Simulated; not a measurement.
# Cs: response to strain

Aim: deform Cs (zz strain of -2 %) and compute stress, forces and field gradients with LAPW, PAW and all-electron datasets made for the crystal.

Computed with an electronic-structure code (DFT LDA, scalar-relativistic, unless a step's input says otherwise).

### 1 The structure to begin with

The structure is cubic, space group Im-3m (No. 229). Conventional cell: a = 6.045 Å, b = 6.045 Å, c = 6.045 Å, α = 90.00°, β = 90.00°, γ = 90.00°.

Structure file:

```cif
data_structure
_symmetry_space_group_name_H-M 'Im-3m'
_symmetry_Int_Tables_number 229
_cell_length_a 6.0450
_cell_length_b 6.0450
_cell_length_c 6.0450
_cell_angle_alpha 90.000
_cell_angle_beta 90.000
_cell_angle_gamma 90.000
_cell_volume 220.90
loop_
_atom_site_label
_atom_site_type_symbol
_atom_site_symmetry_multiplicity
_atom_site_Wyckoff_symbol
_atom_site_fract_x
_atom_site_fract_y
_atom_site_fract_z
_atom_site_occupancy
Cs1 Cs 2 a 0.00000 0.00000 0.00000 1
```

The file gives the conventional cell by its symmetry; the runs use the cell typed in the input.

### 2 After the deformation

Space group Im-3m before, I4/mmm after.

### 3 All-electron LAPW

Contents of input.yaml:

```yaml
crystal:
  lattice:
    - [-3.0225, 3.0225, 2.96205]
    - [3.0225, -3.0225, 2.96205]
    - [3.0225, 3.0225, -2.96205]
  atoms:
    - { symbol: Cs, position: [0.0, 0.0, 0.0] }
kpoints:
  mp_grid: { grid: [9, 9, 9] }
  band_path:
    path:
      - [0.0, 0.0, 0.0]
      - [0.0, 0.0, 0.5]
      - [-0.5, 0.5, 0.5]
      - [0.0, 0.0, 0.0]
      - [0.4901, 0.4901, -0.4901]
      - [-0.4901, 0.5099, 0.4901]
      - [-0.5, 0.5, 0.5]
      - [0.0, 0.0, 0.5]
      - [0.25, 0.25, 0.25]
    npoints: 5
scf:
  occupations: { method: fermi_dirac, width: 0.05 }
hamiltonian:
  xc: lda
  pseudopotentials: { kind: all_electron, lapw: { basis_error: 0.001 } }
output:
  forces: true
  stress: true
  eigenvalues: true
```

The run is started by

```
> dft run input.yaml --threads 1 --pin off --max-ram 3072MiB --backend cpu --events-out ev --progress --plain --runs-dir out
```

Log, shortened:

```text
LAPW: plane waves up to 3.524 Å⁻¹, error target 1.0e-3 eV per atom; small_component_spin mean_spin; Cs in spheres of 2.600 Å, 19 of its electrons in bands, Dirac shells []
[...]
Pseudopotentials: kind: all_electron
Pseudopotential: Cs, LAPW, valence charge 19, Koelling and Harmon's equation, gaussian nucleus
Functional definition: SPW92
[...]
Crystal: 1 atoms, lattice volume = 108.239 Å³
Basis set: ecut = 47.32140821042323 eV, 79 PW (Γ), exchange–correlation at level 2
Bands: 14, of which v1, the nominal top of the filled ones, is band 10 counted from 1 (9 counted from 0)
Symmetry: 16 space group operations
Space group: I4/mmm (ITA 139), of the structure as read, at distance tolerance 4.8e-5 Å
k-points: 75 of 729
[...]
SCF iter   1: F=—  HF=-211719.829461 eV  |F-HF|=—  |Δ(HF+E_count)|=         —  Δρ=7.62e-4  dr2=1.60e-3  ethr=8.41e-6  ⟨swp⟩=5.3  Hψ=7628  notcnv=0
[...]
SCF iter   7: F=-211719.828474 eV  HF=-211719.828474 eV  |F-HF|=2.35e-8  |Δ(HF+E_count)|=   5.14e-7  Δρ=4.24e-6  dr2=4.04e-8  ethr=6.01e-9  ⟨swp⟩=2.8  Hψ=3497  notcnv=0
[...]
NSCF: frozen V_eff on 41 k-points
SCF converged after 7 iterations
Free energy (F): -211719.828474 eV
[...]
E sigma→0 (E₀):  -211719.823468 eV
Entropy (-TS):   -0.010012 eV (-10.012 meV/atom)
Fermi energy:    3.413988 eV
[...]
--- Forces (eV/Å), atoms counted from 1 ---
  atom   1  Cs    -0.00000000     0.00000000     0.00000000
[...]
--- Stress (GPa, compression-positive) ---
       -0.245881      -0.000000       0.000000
       -0.000000      -0.245881       0.000000
        0.000000       0.000000      -0.246245
  P = ⅓ Tr σ = -0.2460 GPa (-2.460 kbar)
--- Band table (eV; the first three rows and the last of 75) ---
  k-point 0: bands = ["-67.7647", "-67.7647", "-67.7647", "-67.7646", "-67.7646", "-20.4484", "-7.1051", "-7.1051", "-7.1048", "1.6638", "5.8244", "5.9128", "5.9128", "6.7597"]
[...]
```

Run time: 4.7 s. Hardware: 1 thread of Arm Neoverse V1, shared host; peak memory 0.22 GiB.

This run gives: pressure -0.25 GPa; no gap.

### 4 Frozen-core PAW

Contents of input.yaml:

```yaml
crystal:
  lattice:
    - [-3.0225, 3.0225, 2.96205]
    - [3.0225, -3.0225, 2.96205]
    - [3.0225, 3.0225, -2.96205]
  atoms:
    - { symbol: Cs, position: [0.0, 0.0, 0.0] }
kpoints:
  mp_grid: { grid: [9, 9, 9] }
scf:
  occupations: { method: fermi_dirac, width: 0.05 }
hamiltonian:
  xc: lda
  pseudopotentials: { kind: paw }
output:
  forces: true
  stress: true
  eigenvalues: true
  efg: { contact_densities: true }
```

The run is started by

```
> dft run input.yaml --threads 1 --pin off --max-ram 3072MiB --backend cpu --events-out ev --progress --plain --runs-dir out
```

Log, shortened:

```text
Cs: output.efg is read without spin–orbit coupling, which moves field gradients at and beside such atoms by some per cent and up to a factor of two; PAW files take it under magnetization.noncollinear and magnetization.spin_orbit
[...]
Pseudopotentials: kind: paw
Pseudopotential: Cs, paw, valence charge 9, recommended cutoff 420 eV (normal)
[... 1 set-up line as earlier in the session ...]
[...]
Crystal: 1 atoms, lattice volume = 108.239 Å³
Basis set: ecut = 420 eV, 2113 PW (Γ)
Bands: 9, of which v1, the nominal top of the filled ones, is band 5 counted from 1 (4 counted from 0)
[... 2 set-up lines as earlier in the session ...]
k-points: 75 of 729
[...]
SCF iter   1: F=—  HF=-5504.863243 eV  |F-HF|=—  |Δ(HF+E_count)|=         —  Δρ=1.89e-3  dr2=2.55e-3  ethr=1.77e-3  ⟨swp⟩=6.0  Hψ=5684  notcnv=0
[...]
SCF converged after 6 iterations
Free energy (F): -5504.862460 eV
[...]
E sigma→0 (E₀):  -5504.857455 eV
Entropy (-TS):   -0.010009 eV (-10.009 meV/atom)
Fermi energy:    2.256836 eV
[...]
--- Forces (eV/Å), atoms counted from 1 ---
  atom   1  Cs     0.00000000     0.00000000     0.00000000
[...]
--- Stress (GPa, compression-positive) ---
       -0.246489      -0.000000       0.000000
       -0.000000      -0.246489      -0.000000
        0.000000       0.000000      -0.246835
  P = ⅓ Tr σ = -0.2466 GPa (-2.466 kbar)
--- PAW observables at the nuclei: V_zz in 10²¹ V/m², potentials from the cell's mean, atoms counted from 1 ---
  atom   1  Cs V_zz =    +0.017823   η = 0.0000   by run symmetry: allowed
            electrostatic potential = -9368.051719 V   contact ρ = 1893273.668881 e/Å³
--- Band table (eV; the first three rows and the last of 75) ---
  k-point 0: bands = ["-21.6075", "-8.2614", "-8.2614", "-8.2611", "0.5067", "4.6676", "4.7561", "4.7561", "5.6033"]
[...]
```

Run time: 5.5 s. Hardware: 1 thread of Arm Neoverse V1, shared host; peak memory 0.4 GiB.

In short: pressure -0.25 GPa; no gap.

### 5 Datasets made for this crystal

Changes to input.yaml since step 4:

```diff
@@ -13,3 +13,3 @@
   xc: lda
-  pseudopotentials: { kind: paw }
+  pseudopotentials: { kind: all_electron, datasets: crystal }
 output:
```

The run is started by

```
> dft run input.yaml --threads 1 --pin off --max-ram 3072MiB --backend cpu --events-out ev --progress --plain --runs-dir out
```

Log, shortened:

```text
[...]
Cs: output.efg is read without spin–orbit coupling, which moves field gradients at and beside such atoms by some per cent and up to a factor of two; PAW files take it under magnetization.noncollinear and magnetization.spin_orbit
[...]
[... 1 set-up line as earlier in the session ...]
Pseudopotential: Cs, paw, valence charge 9, recommended cutoff 160 eV (normal), Koelling and Harmon's equation, gaussian nucleus
[... 1 set-up line as earlier in the session ...]
[...]
Crystal: 1 atoms, lattice volume = 108.239 Å³
Basis set: ecut = 160 eV, 507 PW (Γ)
Bands: 9, of which v1, the nominal top of the filled ones, is band 5 counted from 1 (4 counted from 0)
[... 2 set-up lines as earlier in the session ...]
k-points: 75 of 729
[...]
In the spheres:  the bands' charges fall short by 1.1e-6 e at most (sound up to 1e-3)
Fermi energy:    3.413969 eV
[...]
  The terms above E_closure are by the made datasets' own strengths, without shells solved beside the bands.
--- Forces (eV/Å), atoms counted from 1 ---
  atom   1  Cs     0.00000000     0.00000000     0.00000000
[...]
--- Stress (GPa, compression-positive) ---
       -0.246384       0.000000       0.000000
        0.000000      -0.246384      -0.000000
        0.000000       0.000000      -0.246724
  P = ⅓ Tr σ = -0.2465 GPa (-2.465 kbar)
--- PAW observables at the nuclei: V_zz in 10²¹ V/m², potentials from the cell's mean, atoms counted from 1 ---
  atom   1  Cs V_zz =    +0.017125   η = 0.0000   by run symmetry: allowed
            electrostatic potential = -9363.097211 V   contact ρ = 1892928.726649 e/Å³
--- Band table (eV; the first three rows and the last of 75) ---
  k-point 0: bands = ["-20.4483", "-7.1050", "-7.1050", "-7.1047", "1.6638", "5.8242", "5.9126"]
[...]
```

Run time: 6.1 s. Hardware: 1 thread of Arm Neoverse V1, shared host; peak memory 0.34 GiB.

Result: pressure -0.25 GPa; no gap.

### 6 Stress and forces compared

Stress (GPa, compression positive):

```
          method     xx     yy     zz    yz    xz    xy
            LAPW  -0.25  -0.25  -0.25  0.00  0.00  0.00
             PAW  -0.25  -0.25  -0.25  0.00  0.00  0.00
crystal datasets  -0.25  -0.25  -0.25  0.00  0.00  0.00
```

| method | pressure (GPa) | Vzz Cs (10²¹ V/m²) | SCF cycles, all passes |
| --- | --- | --- | --- |
| LAPW | -0.25 | – | 7 |
| PAW | -0.25 | 0.02 | 6 |
| crystal datasets | -0.25 | 0.02 | 8 |

### 7 Outcome

| quantity | value |
| --- | --- |
| pressure | LAPW -0.25, PAW -0.25, crystal datasets -0.25 GPa |
| largest shear or deviatoric stress (LAPW) | 0.00 GPa |

What this shows: The largest part of the stress beyond the pressure is 0.00 GPa in size, in the zz component. No run of the undeformed cell stands beside it, so the pressure holds what the given cell had before the change. PAW: stress within 0.01 GPa of LAPW. Crystal datasets: stress within 0.01 GPa of LAPW. Spin-orbit coupling is left out, though the cell holds Cs; in elements this heavy it can shift bands and gaps by tenths of an eV.
